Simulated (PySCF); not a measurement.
**TPSS/cc-pVTZ run of AsH3 (arsine)**

What is the vertical singlet–triplet gap of AsH3 (arsine) at TPSS/cc-pVTZ? The job is set up through a Python script.

The calculation is run with PySCF 2.14.0.

1 further run of the same task is left out (set aside as unsound or not needed). Runs told in other sessions of the task aren't counted.

**The experiment to reproduce.**

From NIST CCCBDB, for the gas: dipole moment 0.2 D.

The results are compared with them further down.

## Step 1: The molecule

AsH3 has 4 atoms, charge 0, and is taken as a singlet. As SMILES, `[AsH3]`. Geometry: relaxed at PBE0-D4/def2-TZVP.

Bond lengths: As1–H2 1.522 Å, As1–H3 1.522 Å, As1–H4 1.522 Å. Angles: H2–As1–H3 92.0°, H2–As1–H4 92.0°, H3–As1–H4 92.0°.

## Step 2: The energy at TPSS/cc-pVTZ

The input, calc.py:

```python
from pyscf import gto, dft

mol = gto.M(
    atom=[
    ('As', (-0.215800, 0.487600, -0.346000)),
    ('H', (0.349900, 0.630300, 1.059400)),
    ('H', (-1.068000, -0.705500, 0.061100)),
    ('H', (0.933900, -0.412500, -0.774500)),
],
    spin=0,
    verbose=3,
    basis='cc-pvtz',
    max_memory=1860,
)

mf = dft.RKS(mol)
mf.xc = 'tpss'
mf.grids.level = 5
mf.conv_tol = 1e-10
mf.kernel()
if not mf.converged:
    mf = mf.newton().run(mf.mo_coeff, mf.mo_occ)

e_tot = mf.e_tot
print('Final energy', e_tot)
```

On the command line:

```
OMP_NUM_THREADS=1 python calc.py
```

Output:

```text
converged SCF energy = -2237.66305432613
Final energy -2237.6630543261313
```

Run time: 12 s. Hardware: 1 thread of Arm Neoverse V2, shared host; peak memory 0.46 GiB.

## Step 3: The triplet at the same level

The input, job.py:

```python
from pyscf import gto, dft

mol = gto.M(
    atom=[
    ('As', (-0.215800, 0.487600, -0.346000)),
    ('H', (0.349900, 0.630300, 1.059400)),
    ('H', (-1.068000, -0.705500, 0.061100)),
    ('H', (0.933900, -0.412500, -0.774500)),
],
    charge=0,
    max_memory=1860,
    basis='cc-pvtz',
    spin=2,
    verbose=4,
)

mf = dft.UKS(mol)
mf.xc = 'tpss'
mf.grids.level = 5
mf.conv_tol = 1e-10
mf.kernel()
if not mf.converged:
    mf = mf.newton().run(mf.mo_coeff, mf.mo_occ)

e_tot = mf.e_tot
print('E(%s) = %.9f' % ('TPSS', e_tot))
```

On the command line:

```
OMP_NUM_THREADS=1 python job.py
```

Output:

```text
PySCF version 2.14.0

[INPUT] num. atoms = 4
[INPUT] num. electrons = 36
[INPUT] charge = 0
[INPUT] spin (= nelec alpha-beta = 2S) = 2
[INPUT] symmetry False subgroup None
[INPUT] Mole.unit = angstrom
[INPUT] Symbol           X                Y                Z      unit          X                Y                Z       unit  Magmom
[INPUT]  1 As    -0.215800000000   0.487600000000  -0.346000000000 AA   -0.407802897681   0.921430458338  -0.653845239100 Bohr   0.0
[INPUT]  2 H      0.349900000000   0.630300000000   1.059400000000 AA    0.661215170985   1.191094376313   2.001975856364 Bohr   0.0
[INPUT]  3 H     -1.068000000000  -0.705500000000   0.061100000000 AA   -2.018227501035  -1.333201780881   0.115462266211 Bohr   0.0
[INPUT]  4 H      0.933900000000  -0.412500000000  -0.774500000000 AA    1.764815227731  -0.779512026383  -1.463592883476 Bohr   0.0

nuclear repulsion = 35.1531779532257
number of shells = 28
number of NR pGTOs = 159
number of NR cGTOs = 85
basis = cc-pvtz
ecp = {}

******** <class 'pyscf.dft.uks.UKS'> ********
method = UKS
initial guess = minao
damping factor = 0
level_shift factor = 0
DIIS = <class 'pyscf.scf.diis.CDIIS'>
diis_start_cycle = 1
diis_space = 8
diis_damp = 0
SCF conv_tol = 1e-10
SCF conv_tol_grad = None
SCF max_cycles = 50
direct_scf = True
direct_scf_tol = 1e-13
number electrons alpha = 19  beta = 17
XC library pyscf.dft.libxc version 7.0.0
    S. Lehtola, C. Steigemann, M. J.T. Oliveira, and M. A.L. Marques.,  SoftwareX 7, 1–5 (2018)
XC functionals = tpss
    J. Tao, J. P. Perdew, V. N. Staroverov, and G. E. Scuseria.,  Phys. Rev. Lett. 91, 146401 (2003)
    J. Tao, J. P. Perdew, V. N. Staroverov, and G. E. Scuseria.,  Phys. Rev. Lett. 91, 146401 (2003)
radial grids:
    Treutler-Ahlrichs [JCP 102, 346 (1995); DOI:10.1063/1.469408] (M4) radial grids

becke partition: Becke, JCP 88, 2547 (1988); DOI:10.1063/1.454033
pruning grids: <function nwchem_prune>
grids dens level: 5
symmetrized grids: False
atomic radii adjust function: <function treutler_atomic_radii_adjust>
small_rho_cutoff = 0
Set gradient conv threshold to 1e-05
tot grids = 115360
init E= -2236.8057878282

[... the frontier-level lines of each cycle are left out ...]



cycle= 1 E= -2237.42620743102  delta_E= -0.62  |g|= 0.292  |ddm|= 2.55


cycle= 2 E= -2237.42796535581  delta_E= -0.00176  |g|= 0.273  |ddm|= 0.773


cycle= 3 E= -2237.44611099591  delta_E= -0.0181  |g|= 0.0351  |ddm|= 0.664


cycle= 4 E= -2237.44687637332  delta_E= -0.000765  |g|= 0.0158  |ddm|= 0.399


cycle= 5 E= -2237.44711367556  delta_E= -0.000237  |g|= 0.00697  |ddm|= 0.21


cycle= 6 E= -2237.4471680259  delta_E= -5.44e-05  |g|= 0.00158  |ddm|= 0.0818


cycle= 7 E= -2237.44717124646  delta_E= -3.22e-06  |g|= 0.000798  |ddm|= 0.0145


cycle= 8 E= -2237.44717250073  delta_E= -1.25e-06  |g|= 0.000525  |ddm|= 0.0138


cycle= 9 E= -2237.44717348701  delta_E= -9.86e-07  |g|= 0.000457  |ddm|= 0.0141


cycle= 10 E= -2237.44717470641  delta_E= -1.22e-06  |g|= 0.000438  |ddm|= 0.0192


cycle= 11 E= -2237.44717653668  delta_E= -1.83e-06  |g|= 0.000393  |ddm|= 0.0303


cycle= 12 E= -2237.44718376532  delta_E= -7.23e-06  |g|= 0.000339  |ddm|= 0.174


cycle= 13 E= -2237.44718439672  delta_E= -6.31e-07  |g|= 0.000321  |ddm|= 0.0264


cycle= 14 E= -2237.44718455752  delta_E= -1.61e-07  |g|= 0.000253  |ddm|= 0.0053


cycle= 15 E= -2237.44718404983  delta_E= 5.08e-07  |g|= 0.000209  |ddm|= 0.0243


cycle= 16 E= -2237.44718552771  delta_E= -1.48e-06  |g|= 0.000301  |ddm|= 0.127


cycle= 17 E= -2237.44718562175  delta_E= -9.4e-08  |g|= 0.000108  |ddm|= 0.00557


cycle= 18 E= -2237.44718563683  delta_E= -1.51e-08  |g|= 4.71e-05  |ddm|= 0.00651


cycle= 19 E= -2237.44718563908  delta_E= -2.25e-09  |g|= 2.26e-05  |ddm|= 0.00214


cycle= 20 E= -2237.44718563979  delta_E= -7.11e-10  |g|= 1.04e-06  |ddm|= 0.00134


cycle= 21 E= -2237.4471856398  delta_E= -2.27e-12  |g|= 4.35e-07  |ddm|= 0.000342


Extra cycle  E= -2237.44718563981  delta_E= -1e-11  |g|= 3.25e-07  |ddm|= 1.96e-06
converged SCF energy = -2237.44718563981  <S^2> = 2.0064495  2S+1 = 3.0042966
E(TPSS) = -2237.447185640
```

Run time: 49 s. Hardware: 1 thread of Arm Neoverse V2, shared host; peak memory 0.45 GiB.

## Step 4: Results

At TPSS/cc-pVTZ:

```
                                        quantity           value
                           singlet: total energy  -2237.66305 Eh
                          singlet: dipole moment          0.33 D
                            singlet: HOMO energy        -6.86 eV
                            singlet: LUMO energy        -0.16 eV
                          singlet: HOMO–LUMO gap         6.70 eV
                           triplet: total energy  -2237.44719 Eh
                          triplet: dipole moment          0.14 D
     triplet: HOMO energy (highest over α and β)        -1.54 eV
                                   triplet: ⟨S²⟩           2.006
vertical energy of the triplet above the singlet        5.874 eV
```

In words: At this shape the triplet lies 5.87 eV (135 kcal/mol) above the singlet. At TPSS/cc-pVTZ: Experiment gives 0.20 D for the dipole moment (NIST CCCBDB), so the computed value is 0.13 D (66 %) too high.
